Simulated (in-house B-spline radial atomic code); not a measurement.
**Bk⁴⁴⁺: excited configurations**

Aim: the energies of several excited configurations of Bk⁴⁴⁺ above a reference configuration, each from its own self-consistent run.

Method: Dirac-Hartree-Fock, average of configuration, Fermi nucleus, basis-set limit. Code: in-house B-spline radial atomic code version 1.

### 1 What is computed

| Property | Result |
| --- | --- |
| element | berkelium (Z = 97) |
| charge | +44 |
| electrons | 53 |
| configuration | [Kr] 4d10 4f7 |
| Hamiltonian | Dirac-Coulomb |
| nucleus | Fermi, rms radius 5.815 fm |

Outer shells as boxes (Hund's rule):

[Kr] 4d10 4f7
```
[Kr] core
4d [↑↓][↑↓][↑↓][↑↓][↑↓]
4f [↑ ][↑ ][↑ ][↑ ][↑ ][↑ ][↑ ]
```

The boxes draw the filling by Hund's rule, which heavy ions in jj coupling don't follow; these runs average over all states of the configuration.

Settings of the run:

```ini
Z = 97
electrons = 53.0
configuration = [Kr] 4d10 4f7
hamiltonian = dirac
method = hf
spin_polarised = False
nucleus = fermi
rms_radius = 5.815319278795736
mass_number = 247
atomic_mass = 247.070305889
speed_of_light = 137.035999084
```

The reference is known from an earlier run: -31013.381402 hartree in all. Up to eight levels, counted from the top:

```
orbital  occupation  energy (eV)  <r> (bohr)
  3d5/2           6     -5984.98      0.1308
  4s1/2           2     -3452.34      0.2843
  4p1/2           2     -3266.85      0.2806
  4p3/2           4     -2914.31      0.3117
  4d3/2           4     -2622.32      0.3022
  4d5/2           6     -2555.52      0.3111
  4f5/2           3     -2203.42      0.2857
  4f7/2           4     -2184.25      0.2896
```

### 2 [Kr] 4d9 4f7 7d1

Settings: those of step 1 with these lines changed.

```diff
@@ -2,3 +2,3 @@
 electrons = 53.0
-configuration = [Kr] 4d10 4f7
+configuration = [Kr] 4d9 4f7 7d1
 hamiltonian = dirac
```

The program writes no log. Results of the run, from its result record (rounded, main fields):

```text
{
  "status": "converged",
  "iterations": 8,
  "energy [hartree]": {"total": -30943.4450302, "kinetic": 39266.7718181, "nuclear": -77257.9278155, "coulomb": 7476.22717098, "exact_exchange": -428.516203762},
  "breit [hartree]": {"gaunt": 50.1361, "retardation": -5.209487, "frequency_dependence": -1.298206},
  "qed [hartree]": {"self_energy": 42.73487, "uehling": -11.60117, "wichmann_kroll": 0.6540417},
  "recoil [hartree]": 0.03893808,
  "total_with_corrections [hartree]": -30867.9899481,
  "orbitals [hartree, bohr; first row names the columns]": [
    ["name", "occ", "eps", "<r>"],
    ["1s1/2", 2.0, -4941.9554, 0.012602],
    ["2s1/2", 2.0, -1005.9788, 0.051991],
    ["2p1/2", 2.0, -973.43795, 0.041815],
    ["2p3/2", 4.0, -789.51278, 0.052702],
    ["3s1/2", 2.0, -312.03022, 0.13505],
    ["3p1/2", 2.0, -297.30159, 0.12651],
    ["3p3/2", 4.0, -253.46313, 0.1455],
    ["3d3/2", 4.0, -230.76227, 0.12528],
    ["3d5/2", 6.0, -222.19164, 0.13081],
    ["4s1/2", 2.0, -128.60073, 0.28348],
    ["4p1/2", 2.0, -121.7615, 0.2797],
    ["4p3/2", 4.0, -108.70582, 0.31051],
    ["4d3/2", 3.6, -98.103578, 0.30058],
    ["4d5/2", 5.4, -95.624472, 0.30931],
    ["4f5/2", 3.0, -82.731709, 0.2837],
    ["4f7/2", 4.0, -82.017914, 0.28756],
    ["7d3/2", 0.4, -25.035858, 1.2885],
    ["7d5/2", 0.6, -24.749543, 1.3041]
  ],
  "sum_r [bohr^k]": {"-1": 796.6979, "1": 11.23467, "2": 4.696747},
  "energy_minus_base [hartree]": 69.9363716,
  "energy_minus_base_with_corrections [hartree]": 69.8631258
}
```

Run time: 0.62 s. Hardware: 1 thread, shared host.

energy_minus_base is the energy less that of the reference run.

### 3 [Kr] 4d9 4f7 6g1

Settings: those of step 2 with these lines changed.

```diff
@@ -2,3 +2,3 @@
 electrons = 53.0
-configuration = [Kr] 4d9 4f7 7d1
+configuration = [Kr] 4d9 4f7 6g1
 hamiltonian = dirac
```

Main fields:

```text
{
  "status": "converged",
  "iterations": 8,
  "energy [hartree]": {"total": -30947.9123394, "kinetic": 39270.8148409, "nuclear": -77283.087997, "coulomb": 7492.98006591, "exact_exchange": -428.619249143},
  "breit [hartree]": {"gaunt": 50.12395, "retardation": -5.20749, "frequency_dependence": -1.298154},
  "qed [hartree]": {"self_energy": 42.73479, "uehling": -11.60127, "wichmann_kroll": 0.654047},
  "recoil [hartree]": 0.03895842,
  "total_with_corrections [hartree]": -30872.4674993,
  "orbitals [hartree, bohr; first row names the columns]": [
    ["name", "occ", "eps", "<r>"],
    ["1s1/2", 2.0, -4941.6973, 0.012602],
    ["2s1/2", 2.0, -1005.706, 0.05199],
    ["2p1/2", 2.0, -973.16981, 0.041815],
    ["2p3/2", 4.0, -789.23877, 0.052701],
    ["3s1/2", 2.0, -311.70846, 0.13504],
    ["3p1/2", 2.0, -296.98428, 0.1265],
    ["3p3/2", 4.0, -253.13679, 0.14549],
    ["3d3/2", 4.0, -230.44564, 0.12526],
    ["3d5/2", 6.0, -221.87216, 0.1308],
    ["4s1/2", 2.0, -128.25404, 0.28351],
    ["4p1/2", 2.0, -121.41569, 0.27974],
    ["4p3/2", 4.0, -108.36492, 0.31057],
    ["4d3/2", 3.6, -97.762621, 0.30066],
    ["4d5/2", 5.4, -95.284701, 0.3094],
    ["4f5/2", 3.0, -82.3918, 0.28378],
    ["4f7/2", 4.0, -81.67808, 0.28765],
    ["6g7/2", 0.44444, -29.355257, 0.91606],
    ["6g9/2", 0.55556, -29.313608, 0.91825]
  ],
  "sum_r [bohr^k]": {"-1": 796.9573, "1": 10.8556, "2": 3.76483},
  "energy_minus_base [hartree]": 65.4690624,
  "energy_minus_base_with_corrections [hartree]": 65.3855746
}
```

Run time: 0.68 s. Hardware: 1 thread, shared host.

### 4 Configuration [Kr] 4d10 4f6 8p1

Settings: those of step 3 with these lines changed.

```diff
@@ -2,3 +2,3 @@
 electrons = 53.0
-configuration = [Kr] 4d9 4f7 6g1
+configuration = [Kr] 4d10 4f6 8p1
 hamiltonian = dirac
```

Main fields:

```text
{
  "status": "converged",
  "iterations": 8,
  "energy [hartree]": {"total": -30952.838962, "kinetic": 39280.192812, "nuclear": -77267.2655009, "coulomb": 7464.88252703, "exact_exchange": -430.648800085},
  "breit [hartree]": {"gaunt": 50.21415, "retardation": -5.220209, "frequency_dependence": -1.29947},
  "qed [hartree]": {"self_energy": 42.73869, "uehling": -11.60098, "wichmann_kroll": 0.6540357},
  "recoil [hartree]": 0.0389611,
  "total_with_corrections [hartree]": -30877.3137868,
  "orbitals [hartree, bohr; first row names the columns]": [
    ["name", "occ", "eps", "<r>"],
    ["1s1/2", 2.0, -4941.8637, 0.012602],
    ["2s1/2", 2.0, -1006.0312, 0.051998],
    ["2p1/2", 2.0, -973.45116, 0.041821],
    ["2p3/2", 4.0, -789.57618, 0.052712],
    ["3s1/2", 2.0, -312.37333, 0.13507],
    ["3p1/2", 2.0, -297.62363, 0.12654],
    ["3p3/2", 4.0, -253.80641, 0.14553],
    ["3d3/2", 4.0, -231.07373, 0.12516],
    ["3d5/2", 6.0, -222.51423, 0.13067],
    ["4s1/2", 2.0, -128.9561, 0.28334],
    ["4p1/2", 2.0, -122.142, 0.27955],
    ["4p3/2", 4.0, -109.06105, 0.31027],
    ["4d3/2", 4.0, -98.342425, 0.30054],
    ["4d5/2", 6.0, -95.856183, 0.30928],
    ["4f5/2", 2.5714, -83.101116, 0.28332],
    ["4f7/2", 3.4286, -82.383688, 0.28718],
    ["8p1/2", 0.33333, -20.501915, 1.6295],
    ["8p3/2", 0.66667, -19.620696, 1.7034]
  ],
  "sum_r [bohr^k]": {"-1": 796.7942, "1": 11.63026, "2": 5.962532},
  "energy_minus_base [hartree]": 60.5424398,
  "energy_minus_base_with_corrections [hartree]": 60.5392871
}
```

Wall time 0.69 s (1 thread, shared host).

### 5 Run with [Kr] 4d10 4f6 5f1

Settings: those of step 4 with these lines changed.

```diff
@@ -2,3 +2,3 @@
 electrons = 53.0
-configuration = [Kr] 4d10 4f6 8p1
+configuration = [Kr] 4d10 4f6 5f1
 hamiltonian = dirac
```

Main fields:

```text
{
  "status": "converged",
  "iterations": 8,
  "energy [hartree]": {"total": -30980.3099561, "kinetic": 39305.8589493, "nuclear": -77380.8336128, "coulomb": 7525.72749658, "exact_exchange": -431.062789171},
  "breit [hartree]": {"gaunt": 50.21098, "retardation": -5.220831, "frequency_dependence": -1.298474},
  "qed [hartree]": {"self_energy": 42.73472, "uehling": -11.60043, "wichmann_kroll": 0.6540003},
  "recoil [hartree]": 0.03896024,
  "total_with_corrections [hartree]": -30904.7910282,
  "orbitals [hartree, bohr; first row names the columns]": [
    ["name", "occ", "eps", "<r>"],
    ["1s1/2", 2.0, -4940.6769, 0.012602],
    ["2s1/2", 2.0, -1004.798, 0.051997],
    ["2p1/2", 2.0, -972.22681, 0.041821],
    ["2p3/2", 4.0, -788.34138, 0.052711],
    ["3s1/2", 2.0, -311.1386, 0.13509],
    ["3p1/2", 2.0, -296.38644, 0.12655],
    ["3p3/2", 4.0, -252.58209, 0.14555],
    ["3d3/2", 4.0, -229.84135, 0.12518],
    ["3d5/2", 6.0, -221.28398, 0.1307],
    ["4s1/2", 2.0, -127.85309, 0.28356],
    ["4p1/2", 2.0, -121.03621, 0.2798],
    ["4p3/2", 4.0, -107.98527, 0.31063],
    ["4d3/2", 4.0, -97.260385, 0.30097],
    ["4d5/2", 6.0, -94.78197, 0.30976],
    ["4f5/2", 2.5714, -82.004971, 0.28367],
    ["4f7/2", 3.4286, -81.291136, 0.28754],
    ["5f5/2", 0.42857, -47.540931, 0.57938],
    ["5f7/2", 0.57143, -47.282283, 0.58336]
  ],
  "sum_r [bohr^k]": {"-1": 797.965, "1": 10.54276, "2": 3.209015},
  "energy_minus_base [hartree]": 33.0714457,
  "energy_minus_base_with_corrections [hartree]": 33.0620457
}
```

It took 0.54 s on 1 thread, shared host.

### 6 Configuration [Kr] 4d10 4f6 7p1

Settings: those of step 5 with these lines changed.

```diff
@@ -2,3 +2,3 @@
 electrons = 53.0
-configuration = [Kr] 4d10 4f6 5f1
+configuration = [Kr] 4d10 4f6 7p1
 hamiltonian = dirac
```

Main fields:

```text
{
  "status": "converged",
  "iterations": 8,
  "energy [hartree]": {"total": -30959.9077521, "kinetic": 39288.037446, "nuclear": -77294.8970728, "coulomb": 7477.67192906, "exact_exchange": -430.720054358},
  "breit [hartree]": {"gaunt": 50.22319, "retardation": -5.221667, "frequency_dependence": -1.299842},
  "qed [hartree]": {"self_energy": 42.73967, "uehling": -11.60107, "wichmann_kroll": 0.6540428},
  "recoil [hartree]": 0.03896859,
  "total_with_corrections [hartree]": -30884.3744533,
  "orbitals [hartree, bohr; first row names the columns]": [
    ["name", "occ", "eps", "<r>"],
    ["1s1/2", 2.0, -4941.5835, 0.012602],
    ["2s1/2", 2.0, -1005.7661, 0.051998],
    ["2p1/2", 2.0, -973.18371, 0.041822],
    ["2p3/2", 4.0, -789.31191, 0.052712],
    ["3s1/2", 2.0, -312.12372, 0.13508],
    ["3p1/2", 2.0, -297.3733, 0.12654],
    ["3p3/2", 4.0, -253.55856, 0.14553],
    ["3d3/2", 4.0, -230.82238, 0.12516],
    ["3d5/2", 6.0, -222.26367, 0.13068],
    ["4s1/2", 2.0, -128.72445, 0.28336],
    ["4p1/2", 2.0, -121.91034, 0.27957],
    ["4p3/2", 4.0, -108.83273, 0.3103],
    ["4d3/2", 4.0, -98.111789, 0.30059],
    ["4d5/2", 6.0, -95.626493, 0.30933],
    ["4f5/2", 2.5714, -82.8683, 0.28338],
    ["4f7/2", 3.4286, -82.151266, 0.28724],
    ["7p1/2", 0.33333, -27.913449, 1.1935],
    ["7p3/2", 0.66667, -26.518653, 1.2571]
  ],
  "sum_r [bohr^k]": {"-1": 797.0791, "1": 11.18859, "2": 4.524719},
  "energy_minus_base [hartree]": 53.4736497,
  "energy_minus_base_with_corrections [hartree]": 53.4786206
}
```

It took 0.61 s on 1 thread, shared host.

Radial density 4πr²n(r) and radial functions P(r) = rR(r):

```
r (bohr)      4πr²n   4f7/2    7p3/2
 0.00139      45.36  0.0000   0.0049
 0.00213      72.09  0.0000   0.0106
 0.00325      105.6  0.0000   0.0220
 0.00496      138.3  0.0000   0.0446
 0.00759      154.9  0.0002   0.0863
  0.0116      145.5  0.0009   0.1544
  0.0177      134.9  0.0042   0.2431
  0.0271      164.5  0.0183   0.3056
  0.0414      189.2  0.0714   0.2257
  0.0633      156.1  0.2423  -0.0922
  0.0967      177.8  0.6701  -0.4044
   0.148      139.0  1.4022  -0.0805
   0.226      101.0  1.9812   0.5341
   0.345      81.99  1.6338  -0.1940
   0.528      9.683  0.6171  -0.4127
   0.806     0.6913  0.0714   0.8231
    1.23      1.191  0.0013  -1.0381
    1.88     0.2004  0.0000  -0.4830
    2.88  5.193e-05  0.0000  -0.0082
    4.40  1.660e-09  0.0000   0.0000
```

On the record's full grid the radial density has clear maxima near r = 0.0076, 0.041, 0.097, 0.28, 1.2 bohr.

### 7 All configurations in order

| net move | configuration | energy above the reference (eV) | with Breit, QED, recoil (eV) | largest <r> (bohr) |
| --- | --- | --- | --- | --- |
| 4f → 5f | [Kr] 4d10 4f6 5f1 | 899.92 | 899.66 | 0.583 |
| 4f → 7p | [Kr] 4d10 4f6 7p1 | 1455.09 | 1455.23 | 1.26 |
| 4f → 8p | [Kr] 4d10 4f6 8p1 | 1647.44 | 1647.36 | 1.70 |
| 4d → 6g | [Kr] 4d9 4f7 6g1 | 1781.50 | 1779.23 | 0.918 |
| 4d → 7d | [Kr] 4d9 4f7 7d1 | 1903.07 | 1901.07 | 1.30 |

Quantum defects of the promoted electron, δ = n − ζ/√(−2ε) with ζ = 45 and ε its orbital energy in hartree:

| promotion | δ |
| --- | --- |
| 4f → 5f | 0.378 |
| 4f → 7p | 0.874 |
| 4f → 8p | 0.870 |
| 4d → 6g | 0.125 |
| 4d → 7d | 0.619 |

At the bottom stands 4f → 5f (899.92 eV), at the top 4d → 7d (1903.07 eV). Two partly filled shells share a symmetry and can mix in the average, which may lower the energy, for: 4f → 5f; 4d → 7d. These are averages over configurations, without correlation, not spectroscopic levels.
